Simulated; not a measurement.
**GeN: a trial structure relaxed**

Where does this trial cell of GeN go when cell and atoms are let free?

Method: DFT PBE, scalar-relativistic, plane waves, PAW.

### Step 1. The starting structure

Symmetry: P3m1, No. 156, trigonal system. Conventional cell: a = 2.896 Å, b = 2.896 Å, c = 15.000 Å, α = 90.00°, β = 90.00°, γ = 120.00°. Ge (site symmetry 3m) has 3 N at 1.77 Å as nearest neighbours. N (site symmetry 3m) is surrounded by 3 Ge at 1.77 Å.

Coordinates:

```
Ge N
1.0
     2.89601    0.00000    0.00000
    -1.44801    2.50802    0.00000
     0.00000    0.00000   15.00000
Ge N
1 1
Direct
  0.00000 0.00000 0.51891
  0.66667 0.33333 0.48109
```

Recipe of the guess: species swapped into a sheet modelled on a layer of MnN, with Ge on the Mn sites. The dimensions are guesses.

It is a sheet, periodic along a and b, with vacuum along c; volumes and pressures of the box carry no meaning, and space groups named for it are those of the box.

### Step 2. The guess as it stands, on a coarse mesh

input.yaml reads:

```yaml
crystal:
  lattice:
    - [2.89601378, 0.0, 0.0]
    - [-1.44800641, 2.5080216, 0.0]
    - [0.0, 0.0, 15.0]
  atoms:
    - { symbol: Ge, position: [0.0, 0.0, 0.51891394] }
    - { symbol: "N", position: [0.66666667, 0.33333333, 0.48108606] }
  periodic: [true, true, false]
basis:
  ecutwfc: 420
kpoints:
  mp_grid: { grid: [6, 6, 1] }
hamiltonian:
  xc: pbe
scf:
  occupations: { method: gaussian, width: 0.1 }
  lower_state_search: "off"
output:
  forces: true
  stress: true
  eigenvalues: true
```

The run is started by

```bash
$ dft run input.yaml --threads 1 --pin off --max-ram 2048MiB --backend cpu --events-out ev --progress --plain --runs-dir out
```

Standard output, cut to the lines that bear on the results:

```text
[...]
SCF converged after 11 iterations
Free energy (F): -4676.853125 eV
[...]
E sigma→0 (E₀):  -4676.837563 eV
Entropy (-TS):   -0.031125 eV (-15.563 meV/atom)
Fermi energy:    -4.560558 eV
[...]
--- Forces (eV/Å), atoms counted from 1 ---
  atom   1  Ge     0.00000000     0.00000000     2.93911395
  atom   2  N     -0.00000000    -0.00000000    -2.93910519
[...]
--- 2D stress c σ (N/m, compression-positive) ---
       17.956556       0.000000       0.000000
        0.000000      17.956556       0.000000
        0.000000       0.000000       0.000000
  P = ½ c Tr σ = 17.9566 N/m
--- Band table (eV; the first three rows and the last of 7) ---
  k-point 0: bands = ["-30.4095", "-30.4048", "-30.4048", "-30.1531", "-30.1531", "-24.3240", "-12.0939", "-8.3956", "-8.3956", "-5.5674", "-1.4530 (-1.4530°)", "-0.4977 (-0.5036°)", "0.0874", "0.6138"]
[...]
  ° read free of the cell's end (the report's vacuum.weakly_bound_levels)
```

Run time: 1.8 s. Hardware: 1 thread of Intel Xeon 6975P-C (Granite Rapids), shared host; peak memory 0.39 GiB.

Read-out: largest force 2.94 eV/Å, gap on this mesh none (metal). A guess like this is first relaxed loosely on the coarse mesh.

### Step 3. Coarse relaxation

input.yaml, as its differences from that of step 2:

```diff
@@ -22 +22,6 @@
   eigenvalues: true
+relax:
+  adjacent_minimum: "off"
+  f_tol: 0.04
+  max_steps: 70
+  cell: { stress_2d_tol: 0.16 }
```

The run is started by

```bash
$ dft run input.yaml --threads 1 --pin off --max-ram 2048MiB --backend cpu --events-out ev --progress --plain --runs-dir out
```

Standard output:

```text
Warning: crystal.periodic: the lattice vector that does not repeat stood 0.000° off the slab's normal, 15.000 Å along it as the deck builds it. The run solves the slab on a vector along the normal, 24.935 Å long, with every atom where it was (on the deck's vector they left 14.43 Å outside them, and the widest stretch free of ions among them is 0.57 Å). A fractional position that the run reports is one of the run's cell, which starts as this one, and not of the deck's: it goes into a deck with that cell's vectors. The slab on that cell runs as it stands in a deck that lists each atom with its symbol and moment, types crystal.periodic and leaves out crystal.checkpoint, crystal.saddle_side, crystal.structure_sha256, crystal.space_group, crystal.setting, crystal.reduce_to_primitive, crystal.supercell, crystal.defects and each atom's wyckoff. Where those keys changed the vectors of the plane, lay the indices of each lattice_plane and lattice_line anew on these rows. Along the normal they count this vector already. An outside_sphere can name other atoms there (type this run's as sites). In the order of the run's atom list the slab is: crystal.lattice: [[2.89601378, 0.0, 0.0], [-1.44800641, 2.5080216, 0.0], [0.0, -0.0, 24.934836400000002]]; position: [0.0, 0.0, 0.31216202806127097]; position: [0.6666666699999999, 0.3333333299999999, 0.2894059854348994];
Warning: the atoms were moved onto the symmetric positions of the space group found under crystal.symmetry.tolerance 1.0e-5 (fractional; no operation is sought that the atoms, as they stand in a round, miss by more than twice it, and no atom is moved by as much as it), and the run uses the moved positions. Before a round's move an operation carried an atom to 1.45e-8 Å from where it should land, the largest such distance. Atom 1 (counting from 0) moved farthest, by 1.67e-8 Å; the longest move in fractions of the cell, of whichever atom, is 4.7e-4 of the tolerance, in 1 round. To run the atoms as typed, lower crystal.symmetry.tolerance until the operations that they miss are no longer found, or set crystal.symmetry.detect: false (a key that needs symmetry detection or time reversal refuses this as the deck is read). The cell that the run holds for the slab and the positions used, fractions of it, in the order of the run's atom list, to be typed as slab_cell_height_set says: crystal.lattice: [[2.89601383589341, -2.7712812927190825e-7, 0.0], [-1.448006677946705, 2.508021690158976, 0.0], [0.0, 0.0, 24.934836400000002]]; position: [-2.7755575615628914e-17, -1.8503717008154225e-17, 0.31216202806127097]; position: [0.6666666666666666, 0.3333333333333333, 0.2894059854348994]; The lattice was moved too: crystal.lattice misses the space group found at crystal.symmetry.tolerance 1.0e-5 in a digit that the deck types, which is why this is a warning: making the lattice exact moves one of its numbers by a whole unit of that number's last typed decimal, or more. The operation that it misses by the most changes a squared length by the fraction 3.83e-7. The run uses the lattice that is a stretch of the typed one, with no rotation, onto the one that keeps every operation to a double's rounding (on a very oblique basis the stretch itself rounds by more); the deck's lattice vector that moved farthest moved by 2.83e-7 Å. To run the lattice as typed, set crystal.symmetry.tolerance under 1.24e-7, the least fraction by which an operation that the lattice misses changes a squared length (the same key also sets how far an atom may lie from its image, so lowering it can lose operations that the atoms keep only within it), or set crystal.symmetry.detect: false, as for the atoms. crystal.lattice made exact, in Å and degrees: [[2.89601383589341, -2.7712812927190825e-7, 0.0], [-1.448006677946705, 2.508021690158976, 0.0], [0.0, 0.0, 24.934836400000002]]. It is of the cell that the run set for the slab: pasted over the deck's crystal.lattice together with the atoms' positions on it (this notice's atoms.positions_frac where the atoms moved, else slab_cell_height_set's deck.positions_frac) it runs the same cell (given as lengths and angles, that cell in the form's own orientation, a rigid turn of the misfit's size from the one run here, for which a checkpoint.post_process_only pass over this run's state can be refused: where this run relaxes nothing, give such a pass this deck's own crystal.lattice, as typed; behind a relaxation, as crystal.lattice, the state's own cell, identity.cell in its checkpoint.json), and a matrix so pasted ends this notice, except on a very skew basis of the lattice, where the rounding of the pasted numbers themselves can read as a misfit: the cell is then moved again, and that move is told again. The lattice as run is in this notice's lattice.as_run_ang field (Run.prep()["deck_notices"] in Python, the deck_notice line of an events file, deck_notices of dft run --dry-run=json, or deck_notices in record.json in the deck's checkpoint.write directory).
Warning: RAYON_NUM_THREADS=1 ignored (pool sized by the plan → 1); use --threads N
crystal.periodic: the lattice vector that does not repeat stood 0.000° off the slab's normal, 15.000 Å along it as the deck builds it. The run solves the slab on a vector along the normal, 24.935 Å long, with every atom where it was (on the deck's vector they left 14.43 Å outside them, and the widest stretch free of ions among them is 0.57 Å). A fractional position that the run reports is one of the run's cell, which starts as this one, and not of the deck's: it goes into a deck with that cell's vectors. The slab on that cell runs as it stands in a deck that lists each atom with its symbol and moment, types crystal.periodic and leaves out crystal.checkpoint, crystal.saddle_side, crystal.structure_sha256, crystal.space_group, crystal.setting, crystal.reduce_to_primitive, crystal.supercell, crystal.defects and each atom's wyckoff. Where those keys changed the vectors of the plane, lay the indices of each lattice_plane and lattice_line anew on these rows. Along the normal they count this vector already. An outside_sphere can name other atoms there (type this run's as sites). In the order of the run's atom list the slab is: crystal.lattice: [[2.89601378, 0.0, 0.0], [-1.44800641, 2.5080216, 0.0], [0.0, -0.0, 24.934836400000002]]; position: [0.0, 0.0, 0.31216202806127097]; position: [0.6666666699999999, 0.3333333299999999, 0.2894059854348994];
Engine: dft, x86_64-unknown-linux-gnu
Pseudopotentials: kind: paw
Pseudopotential: Ge, paw, valence charge 14, recommended cutoff 420 eV (normal), Ge.paw
Pseudopotential: N, paw, valence charge 5, recommended cutoff 420 eV (normal), N.paw
Functional definition: PBE
  parameter kappa = 0.804
  parameter beta = 0.06672455060314922
  exchange = pbe_x(kappa = kappa, mu = beta*pi^2/3)
  correlation = pbe_c(beta = beta)
Crystal: 2 atoms, lattice volume = 181.108 Å³
Basis set: ecut = 420 eV, 3539 PW (Γ), exchange–correlation on 40×40×360 points (8 copies of the dense FFT grid, shifted against one another)
Bands: 14, of which v1, the nominal top of the filled ones, is band 10 counted from 1 (9 counted from 0)
Symmetry: 6 space group operations
Space group: P3m1 (ITA 156), of the structure as read, at distance tolerance 5.7e-5 Å
k-points: 7 of 36 (time reversal used)
Non-local potential: Ge, projectors of the file, l = 0: 2, l = 1: 2, l = 2: 3, l = 3: 1
Non-local potential: N, projectors of the file, l = 0: 2, l = 1: 2, l = 2: 1
PAW form: soft (Blöchl's): semilocal exchange-correlation on the pseudo side does not see the compensation charge
PAW one-centre angular grid: Ge, 590 points (default); XC on 64 Gauss nodes
PAW one-centre angular grid: N, 110 points (default); XC on 64 Gauss nodes
Initial density: superposition of atomic densities (neutral atoms: chi_scale 0, normalization atom), corrected by the library's trained network
Initial wavefunctions: pseudopotential atomic-orbital guess
Functional: x = pbe(κ = 0.804, μ = 0.2195149727645171), c = pbe(β = 0.06672455060314922)
SCF iter   1: F=—  HF=-4676.872980 eV  |F-HF|=—  |Δ(HF+E_count)|=         —  Δρ=3.94e-3  dr2=6.81e-2  ethr=1.77e-3  ⟨swp⟩=9.3  Hψ=810  notcnv=0
preconditioner: auto → LDOS  [insulator: Δε(μ)=0.355 eV  Ē_g=23.078 eV  σ=0.100 eV  W_gap=0.52  n_scr=14 (ndim 8)  ℏωp=12.0 eV  f_vac=0.803  D(μ)=6.35/eV (n_scr^D=36)  ε∞_Penn≈1.3  β→1.0]
SCF iter   2: F=—  HF=-4676.850535 eV  |F-HF|=—  |Δ(HF+E_count)|=   2.24e-2  Δρ=1.95e-3  dr2=1.09e-2  ethr=3.58e-4  ⟨swp⟩=3.1  Hψ=252  notcnv=0
SCF iter   3: F=—  HF=-4676.853978 eV  |F-HF|=—  |Δ(HF+E_count)|=   3.44e-3  Δρ=9.26e-4  dr2=6.91e-3  ethr=5.75e-5  ⟨swp⟩=3.1  Hψ=226  notcnv=0
SCF iter   4: F=—  HF=-4676.853309 eV  |F-HF|=—  |Δ(HF+E_count)|=   6.68e-4  Δρ=4.57e-4  dr2=2.30e-3  ethr=3.64e-5  ⟨swp⟩=3.4  Hψ=177  notcnv=0
SCF iter   5: F=—  HF=-4676.853152 eV  |F-HF|=—  |Δ(HF+E_count)|=   1.57e-4  Δρ=5.48e-4  dr2=1.12e-3  ethr=1.21e-5  ⟨swp⟩=2.3  Hψ=149  notcnv=0
SCF iter   6: F=—  HF=-4676.853092 eV  |F-HF|=—  |Δ(HF+E_count)|=   6.04e-5  Δρ=3.71e-4  dr2=6.14e-4  ethr=5.91e-6  ⟨swp⟩=1.4  Hψ=133  notcnv=0
SCF iter   7: F=—  HF=-4676.853102 eV  |F-HF|=—  |Δ(HF+E_count)|=   1.01e-5  Δρ=2.06e-4  dr2=1.15e-4  ethr=3.23e-6  ⟨swp⟩=2.7  Hψ=154  notcnv=0
SCF iter   8: F=—  HF=-4676.853118 eV  |F-HF|=—  |Δ(HF+E_count)|=   1.66e-5  Δρ=7.60e-5  dr2=1.53e-5  ethr=6.03e-7  ⟨swp⟩=3.3  Hψ=201  notcnv=0
SCF iter   9: F=—  HF=-4676.853123 eV  |F-HF|=—  |Δ(HF+E_count)|=   4.10e-6  Δρ=3.52e-5  dr2=5.41e-6  ethr=8.07e-8  ⟨swp⟩=2.3  Hψ=208  notcnv=0
SCF iter  10: F=—  HF=-4676.853125 eV  |F-HF|=—  |Δ(HF+E_count)|=   2.24e-6  Δρ=1.07e-5  dr2=2.99e-7  ethr=2.85e-8  ⟨swp⟩=3.0  Hψ=203  notcnv=0
iter 11 did not close the SCF: its close was put off until two iterations running show no level that it waits for move by more than its bar (scf_convergence_deferred on its scf_iter line)
SCF iter  11: F=-4676.853125 eV  HF=-4676.853125 eV  |F-HF|=1.15e-7  |Δ(HF+E_count)|=   2.54e-7  Δρ=3.16e-6  dr2=1.84e-8  ethr=5.26e-10  ⟨swp⟩=14.3  Hψ=698  notcnv=0
iter 12 did not close the SCF: its close was put off until two iterations running show no level that it waits for move by more than its bar (scf_convergence_deferred on its scf_iter line)
SCF iter  12: F=-4676.853125 eV  HF=-4676.853125 eV  |F-HF|=3.26e-8  |Δ(HF+E_count)|=   9.72e-8  Δρ=8.11e-7  dr2=1.21e-9  ethr=9.69e-11  ⟨swp⟩=5.0  Hψ=435  notcnv=0
SCF iter  13: F=-4676.853125 eV  HF=-4676.853125 eV  |F-HF|=2.85e-9  |Δ(HF+E_count)|=   3.05e-8  Δρ=1.84e-7  dr2=5.95e-11  ethr=6.36e-12  ⟨swp⟩=4.1  Hψ=434  notcnv=0
SCF 1 converged in 13 iterations: F = -4676.853125 eV  dr2 = 5.95e-11
relax step   1: F+E_penalty+E_count = -4676.85312516 eV  Δ(F+E_penalty+E_count) = +0.000e0 eV  max|allowed force component| = 2.939e0 eV/Å  Δτ_max = 0.0000 Å  P = +17.957 N/m  Ω = 181.108 Å³  fix = [c, alpha, beta]  reactions: c +0.000 N/m  (13 SCF iters, dr2 threshold 1.00e-7 eV, accepted)
[... from here on, the SCF cycles and remarks between the steps are left out ...]
relax step   2: F+E_penalty+E_count = -4677.29273552 eV  Δ(F+E_penalty+E_count) = -4.396e-1 eV  max|allowed force component| = 1.625e0 eV/Å  Δτ_max = 0.0156 Å  P = +8.891 N/m  Ω = 192.432 Å³  energy of the carried Pulay correction = -3.236e-3 eV  fix = [c, alpha, beta]  reactions: c +0.000 N/m  (12 SCF iters, dr2 threshold 2.00e-7 eV, accepted)
relax step   3: F+E_penalty+E_count = -4677.49290603 eV  Δ(F+E_penalty+E_count) = -2.002e-1 eV  max|allowed force component| = 4.035e-1 eV/Å  Δτ_max = 0.0286 Å  P = +2.203 N/m  Ω = 203.417 Å³  energy of the carried Pulay correction = -6.194e-3 eV  fix = [c, alpha, beta]  reactions: c +0.000 N/m  (12 SCF iters, dr2 threshold 2.00e-7 eV, accepted)
relax step   4: F+E_penalty+E_count = -4677.50578559 eV  Δ(F+E_penalty+E_count) = -1.288e-2 eV  max|allowed force component| = 6.045e-2 eV/Å  Δτ_max = 0.0002 Å  P = -0.612 N/m  Ω = 211.379 Å³  energy of the carried Pulay correction = -8.234e-3 eV  fix = [c, alpha, beta]  reactions: c -0.000 N/m  (11 SCF iters, dr2 threshold 2.00e-7 eV, accepted)
relax step   5: F+E_penalty+E_count = -4677.50924274 eV  Δ(F+E_penalty+E_count) = -3.457e-3 eV  max|allowed force component| = 9.618e-3 eV/Å  Δτ_max = 0.0101 Å  P = -0.054 N/m  Ω = 208.710 Å³  energy of the carried Pulay correction = -7.559e-3 eV  fix = [c, alpha, beta]  reactions: c -0.000 N/m  (9 SCF iters, dr2 threshold 2.00e-7 eV, accepted)
relax step   6: F+E_penalty+E_count = -4677.52881296 eV  Δ(F+E_penalty+E_count) = -1.957e-2 eV  max|allowed force component| = 2.109e-3 eV/Å  Δτ_max = 0.0000 Å  P = +0.371 N/m  Ω = 208.710 Å³  fix = [c, alpha, beta]  reactions: c +0.000 N/m  stress off target by 3.71e-1 N/m on what of the cell is left free  SCF on the basis re-selected at this cell (its energy is not comparable with the rows above)  (12 SCF iters)
relax step   7: F+E_penalty+E_count = -4677.52910973 eV  Δ(F+E_penalty+E_count) = -2.968e-4 eV  max|allowed force component| = 5.177e-4 eV/Å  Δτ_max = 0.0031 Å  P = +0.044 N/m  Ω = 210.101 Å³  energy of the carried Pulay correction = -4.271e-4 eV  fix = [c, alpha, beta]  reactions: c +0.000 N/m  (9 SCF iters, dr2 threshold 2.00e-7 eV, accepted)
relax step   8: F+E_penalty+E_count = -4677.52953774 eV  Δ(F+E_penalty+E_count) = -4.280e-4 eV  max|allowed force component| = 5.599e-4 eV/Å  Δτ_max = 0.0000 Å  P = +0.046 N/m  Ω = 210.101 Å³  fix = [c, alpha, beta]  reactions: c +0.000 N/m  stress off target by 4.64e-2 N/m on what of the cell is left free  SCF on the basis re-selected at this cell (its energy is not comparable with the rows above)  (10 SCF iters)
basis re-selected at this cell: Δ(F+E_penalty+E_count) = -4.280e-4 eV, ΔP = +0.002 N/m vs the last step (what re-selecting the basis moved, of the pressure what is left beyond the Pulay correction that the steps carried, after the strain that the cell walked since its last selection, with what the two solves' SCF thresholds leave and, on support functions, any second-order correction that the steps lacked; it is no measure of the basis error at this ecutwfc). This SCF's stress stands 4.64e-2 N/m from its target on what of the cell is left free (relax.cell.stress_2d_tol is 1.60e-1 N/m) and its largest allowed force component is 5.60e-4 eV/Å (relax.f_tol is 4.00e-2 eV/Å): within both
SCF converged after 10 iterations
an eigenvalue changed by more than its tolerance at an iteration that met the thresholds in force, so the SCF went on 1 time: the last check found none over its tolerance
Free energy (F): -4677.529538 eV
Harris-Foulkes:  -4677.529538 eV  (|F-HF|=1.42e-9)
Internal energy: -4677.503259 eV  (E = F + TS)
E sigma→0 (E₀):  -4677.516399 eV
Entropy (-TS):   -0.026278 eV (-13.139 meV/atom)
Fermi energy:    -4.946656 eV
--- Per-component energies (eV) ---
  E_band       = -408.945902
  E_kinetic    = 238.740900
  E_local      = -24104.859175  (includes V_loc(G=0)·N_el)
  E_nonlocal   = 465.772982
  E_hartree    = 11731.196375
  E_xc         = -133.834727
  E_vxc        = -138.517236  (∫ρ·V_xc dr)
  E_paw        = -2147.443386  (= ΣΔE_a)
  E_vpaw       = -332.476527  (= ΣTr[D̂ρ^β])
  E_aug_tail   = 0.000407  (compensation charges beyond the density's cutoff)
  E_ewald      = 9272.923365
  E_smearing   = -0.026278  (= −TS)
  E_closure    = -0.000000  (closes the sum)
  Σ components = -4677.529538   (vs F -4677.529538, Δ=0.00e0)
--- Forces (eV/Å), atoms counted from 1 ---
  atom   1  Ge     0.00000000    -0.00000000     0.00056045
  atom   2  N     -0.00000000    -0.00000000    -0.00055939
  max |Σ_I F_I| component: 1.07e-6 eV/Å
--- 2D stress c σ (N/m, compression-positive) ---
        0.046401      -0.000000       0.000000
       -0.000000       0.046401       0.000000
        0.000000       0.000000       0.000000
  P = ½ c Tr σ = 0.0464 N/m
--- Band table (eV; the first three rows and the last of 7) ---
  k-point 0: bands = ["-29.9958", "-29.9958", "-29.9885", "-29.8946", "-29.8946", "-22.2910", "-11.2344", "-7.7933", "-7.7933", "-5.6811", "-2.5852", "-0.5325 (-0.5743°)", "0.0795", "0.4417"]
  k-point 1: bands = ["-30.0251", "-29.9775", "-29.9570", "-29.9031", "-29.8943", "-21.8981", "-11.2185", "-9.3874", "-8.2383", "-5.0385", "-1.6243 (-1.6243°)", "-0.0862 (-0.1036°)", "0.4805", "0.8075"]
  k-point 2: bands = ["-30.0617", "-29.9477", "-29.9325", "-29.9046", "-29.8865", "-20.8747", "-13.1526", "-9.1660", "-8.9902", "-4.8179", "-2.1909", "0.6462 (0.6462°)", "1.7943", "2.1206"]
  k-point 6: bands = ["-30.0530", "-29.9529", "-29.9066", "-29.9039", "-29.9009", "-19.7453", "-14.1579", "-11.7138", "-7.7347", "-5.0229", "-1.0397", "1.4077", "1.9527", "4.8432"]
  ° read free of the cell's end (the report's vacuum.weakly_bound_levels)
--- Relaxed structure (6 steps of the walk, 6 accepted, 2 SCFs on fresh bases) ---
  F+E_penalty+E_count = -4677.52953774 eV   max|allowed force component| = 5.599e-4 eV/Å   (the final SCF, on the basis selected at the relaxed cell)
  cell:  # Å, volume = 210.1006 Å³
    - [3.1192130363909287, -2.9848672088579755e-7, -7.664298552169653e-128]
    - [-1.5596062596983813, 2.7013178785734997, 2.3502013314040154e-128]
    - [-6.599002816685025e-127, -1.4733571046399811e-127, 24.934836400000002]
  atoms:
    - { symbol: Ge, position: [-2.7755575615628907e-17, -1.850371700815422e-17, 0.3142254188872995] }
    - { symbol: N, position: [0.6666666666666666, 0.3333333333333332, 0.2873425946088709] }
```

Run time: 18 s. Hardware: 1 thread of Intel Xeon 6975P-C (Granite Rapids), shared host; peak memory 0.45 GiB.

Step by step:

```tsv
step	energy from step 1 (eV/cell)	largest force component (eV/Å)	area (Å²)
1	0.0000	2.9392	7.263
2	-0.4396	1.6249	7.717
3	-0.6398	0.4035	8.158
4	-0.6527	0.0604	8.477
5	-0.6561	0.0096	8.370
6	-0.6757	0.0021	8.370
7	-0.6760	0.0005	8.426
8	-0.6764	0.0006	8.426
```

Step 1 is the start. The plane-wave basis is chosen anew at steps 6, 8, where the geometry repeats and the energy can jump. The program itself set the box along c to 24.9 Å, to cut off the images.

```tsv
	before	after
a (Å)	2.896	3.119
b (Å)	2.896	3.119
γ (°)	120.0	120.0
area (Å²/atom)	3.63	4.21
thickness between outermost nuclei (Å)	0.57	0.67
shortest distance (Å)	1.766	1.922
layer group	p3m1 (No. 69)	p3m1 (No. 69)
```

(Part 1 of 2 ends here.)
